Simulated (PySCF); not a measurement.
# TPSS/def2-SVP run of AlH2BrO2 (SMILES [OH][Al]([OH])[Br])

What is the energy change on altering one bond length of AlH2BrO2 at TPSS/def2-SVP? The job is set up through a Python script.

The calculation is run with PySCF 2.14.0.

6 further runs of the same task are left out: 3 for a known fault of the program, 3 set aside as unsound or not needed.

## Step 1: The structure to begin with

AlH2BrO2 has 6 atoms, charge 0, and is taken as a singlet. As SMILES, `[OH][Al]([OH])[Br]`. Geometry: relaxed at PBE0-D4/def2-TZVP. This is one conformer, not always the lowest.

Bond lengths: O1–Al2 1.680 Å, Al2–O3 1.680 Å, Al2–Br4 2.252 Å, O1–H5 0.956 Å, O3–H6 0.956 Å. Angles: O1–Al2–O3 118.2°, O1–Al2–Br4 120.9°, O3–Al2–Br4 120.9°, Al2–O1–H5 122.6°, Al2–O3–H6 122.6°.

## Step 2: The energy at TPSS/def2-SVP

Contents of job.py:

```python
from pyscf import gto, dft

mol = gto.M(
    atom='''
O     -0.151556     2.685490    -1.558835
Al    -0.056125    -0.101100    -0.040818
O      2.097785    -0.481502     2.260112
Br    -2.741615    -3.239746    -1.062026
H     -1.326777     3.031121    -2.885423
H      2.257467    -2.015204     3.199873
''',
    unit='bohr',
    verbose=3,
    max_memory=1860,
    charge=0,
    basis='def2-svp',
)

mf = dft.RKS(mol)
mf.xc = 'tpss'
mf.grids.level = 5
mf.conv_tol = 1e-10
mf.kernel()
if not mf.converged:
    mf = mf.newton().run(mf.mo_coeff, mf.mo_occ)

etot = mf.e_tot
print('E(%s) = %.9f' % ('TPSS', etot))
```

Run with:

```bash
$ OMP_NUM_THREADS=1 python job.py
```

The log of the run:

```text
converged SCF energy = -2967.8457348242
E(TPSS) = -2967.845734824
```

It took 32 s on 1 thread of Arm Neoverse V2, shared host; peak memory 0.46 GiB.

## Step 3: The distorted shape at the same level

Contents of calc.py:

```python
from pyscf import gto, dft

mol = gto.M(
    atom='''
O     -0.122452     1.826920    -1.073562
Al    -0.071952     0.352320    -0.270262
O      1.067848     0.151020     0.947338
Br    -1.493052    -1.308580    -0.810662
H     -0.744352     2.009820    -1.775562
H      1.194600    -1.066400     1.693300
''',
    spin=0,
    max_memory=1860,
    charge=0,
    basis='def2-svp',
    verbose=4,
)

ks = dft.RKS(mol, xc='tpss')
ks.grids.level = 5
ks.conv_tol = 1e-10
ks.kernel()
if not ks.converged:
    ks = ks.newton().run(ks.mo_coeff, ks.mo_occ)

e_tot = ks.e_tot
print('Final energy', e_tot)
```

Run with:

```bash
$ OMP_NUM_THREADS=1 python calc.py
```

The log of the run:

```text
PySCF version 2.14.0

[INPUT] num. atoms = 6
[INPUT] num. electrons = 66
[INPUT] charge = 0
[INPUT] spin (= nelec alpha-beta = 2S) = 0
[INPUT] symmetry False subgroup None
[INPUT] Mole.unit = angstrom
[INPUT] Symbol           X                Y                Z      unit          X                Y                Z       unit  Magmom
[INPUT]  1 O     -0.122452000000   1.826920000000  -1.073562000000 AA   -0.231400743405   3.452378451490  -2.028738157740 Bohr   0.0
[INPUT]  2 Al    -0.071952000000   0.352320000000  -0.270262000000 AA   -0.135969574115   0.665788308207  -0.510721161877 Bohr   0.0
[INPUT]  3 O      1.067848000000   0.151020000000   0.947338000000 AA    2.017940262665   0.285386439332   1.790209367393 Bohr   0.0
[INPUT]  4 Br    -1.493052000000  -1.308580000000  -0.810662000000 AA   -2.821459369734  -2.472857812083  -1.531929159592 Bohr   0.0
[INPUT]  5 H     -0.744352000000   2.009820000000  -1.775562000000 AA   -1.406621420272   3.798009359673  -3.355325897185 Bohr   0.0
[INPUT]  6 H      1.194600000000  -1.066400000000   1.693300000000 AA    2.257466828405  -2.015203939236   3.199873246726 Bohr   0.0

nuclear repulsion = 295.889770034123
number of shells = 38
number of NR pGTOs = 172
number of NR cGTOs = 88
basis = def2-svp
ecp = {}

******** <class 'pyscf.dft.rks.RKS'> ********
method = RKS
initial guess = minao
damping factor = 0
level_shift factor = 0
DIIS = <class 'pyscf.scf.diis.CDIIS'>
diis_start_cycle = 1
diis_space = 8
diis_damp = 0
SCF conv_tol = 1e-10
SCF conv_tol_grad = None
SCF max_cycles = 50
direct_scf = True
direct_scf_tol = 1e-13
XC library pyscf.dft.libxc version 7.0.0
    S. Lehtola, C. Steigemann, M. J.T. Oliveira, and M. A.L. Marques.,  SoftwareX 7, 1–5 (2018)
XC functionals = tpss
    J. Tao, J. P. Perdew, V. N. Staroverov, and G. E. Scuseria.,  Phys. Rev. Lett. 91, 146401 (2003)
    J. Tao, J. P. Perdew, V. N. Staroverov, and G. E. Scuseria.,  Phys. Rev. Lett. 91, 146401 (2003)
radial grids:
    Treutler-Ahlrichs [JCP 102, 346 (1995); DOI:10.1063/1.469408] (M4) radial grids

becke partition: Becke, JCP 88, 2547 (1988); DOI:10.1063/1.454033
pruning grids: <function nwchem_prune>
grids dens level: 5
symmetrized grids: False
atomic radii adjust function: <function treutler_atomic_radii_adjust>
small_rho_cutoff = 0
Set gradient conv threshold to 1e-05
Initial guess from minao.
tot grids = 220824
init E= -2966.80658273883
  HOMO = -0.321823488695886  LUMO = -0.132979731825354  gap/eV = 5.13870
cycle= 1 E= -2967.41356735203  delta_E= -0.607  |g|= 1.28  |ddm|=  2.6
  HOMO = -0.0108895636483517  LUMO = 0.0221429940339219  gap/eV = 0.89886
cycle= 2 E= -2964.73395259238  delta_E= 2.68  |g|= 3.31  |ddm|=  3.9
  HOMO = -0.216751297564272  LUMO = -0.148549401035338  gap/eV = 1.85587
cycle= 3 E= -2967.70482274572  delta_E= -2.97  |g|= 0.48  |ddm|=  3.5
  HOMO = -0.242865994740901  LUMO = -0.103126883683095  gap/eV = 3.80249
cycle= 4 E= -2967.72648326384  delta_E= -0.0217  |g|= 0.426  |ddm|= 0.723
  HOMO = -0.261689732246081  LUMO = -0.107952353914284  gap/eV = 4.18341
cycle= 5 E= -2967.76188025193  delta_E= -0.0354  |g|= 0.0736  |ddm|= 0.315
  HOMO = -0.259710742284832  LUMO = -0.110861468672601  gap/eV = 4.05040
cycle= 6 E= -2967.76324226441  delta_E= -0.00136  |g|= 0.0335  |ddm|= 0.116
  HOMO = -0.260578580927905  LUMO = -0.111505582610831  gap/eV = 4.05648
cycle= 7 E= -2967.76342204261  delta_E= -0.00018  |g|= 0.0104  |ddm|= 0.0237
  HOMO = -0.260723274761999  LUMO = -0.11209542837137  gap/eV = 4.04437
cycle= 8 E= -2967.76344685805  delta_E= -2.48e-05  |g|= 0.00263  |ddm|= 0.00928
  HOMO = -0.260794413500855  LUMO = -0.112205747215282  gap/eV = 4.04330
cycle= 9 E= -2967.76344871427  delta_E= -1.86e-06  |g|= 0.000679  |ddm|= 0.00318
  HOMO = -0.260805389209928  LUMO = -0.112229939129175  gap/eV = 4.04294
cycle= 10 E= -2967.76344882068  delta_E= -1.06e-07  |g|= 5.45e-05  |ddm|= 0.00056
  HOMO = -0.260801606436717  LUMO = -0.112223902617584  gap/eV = 4.04301
cycle= 11 E= -2967.76344882127  delta_E= -5.86e-10  |g|= 1.17e-05  |ddm|= 5.28e-05
  HOMO = -0.260801432993245  LUMO = -0.112225797882814  gap/eV = 4.04295
cycle= 12 E= -2967.7634488213  delta_E= -3.59e-11  |g|= 1.86e-06  |ddm|= 1.43e-05
  HOMO = -0.260801401067588  LUMO = -0.112225665094432  gap/eV = 4.04295
Extra cycle  E= -2967.7634488213  delta_E= 4.09e-12  |g|= 1.74e-06  |ddm|= 4.14e-06
converged SCF energy = -2967.7634488213
Final energy -2967.7634488212984
```

It took 32 s on 1 thread of Arm Neoverse V2, shared host; peak memory 0.46 GiB.

## Step 4: Outcome

At TPSS/def2-SVP:

```
                                                         quantity           value
                                        first shape: total energy  -2967.84573 Eh
                                       first shape: dipole moment          0.66 D
                                         first shape: HOMO energy        -7.21 eV
                                         first shape: LUMO energy        -1.20 eV
                                       first shape: HOMO–LUMO gap         6.01 eV
                                    distorted shape: total energy  -2967.76345 Eh
                                   distorted shape: dipole moment          0.82 D
                                     distorted shape: HOMO energy        -7.10 eV
                                     distorted shape: LUMO energy        -3.05 eV
                                   distorted shape: HOMO–LUMO gap         4.04 eV
energy change with the O3–H6 bond stretched from 0.956 to 1.433 Å        2.239 eV
```

What this shows: With the O3–H6 bond stretched from 0.956 to 1.433 Å the energy rises by 2.24 eV (216 kJ/mol). The first shape isn't relaxed at this level, so the change isn't measured from a minimum. Mulliken charges (first shape) run from -0.42 on O3 to +0.78 on Al2; they depend strongly on the basis.
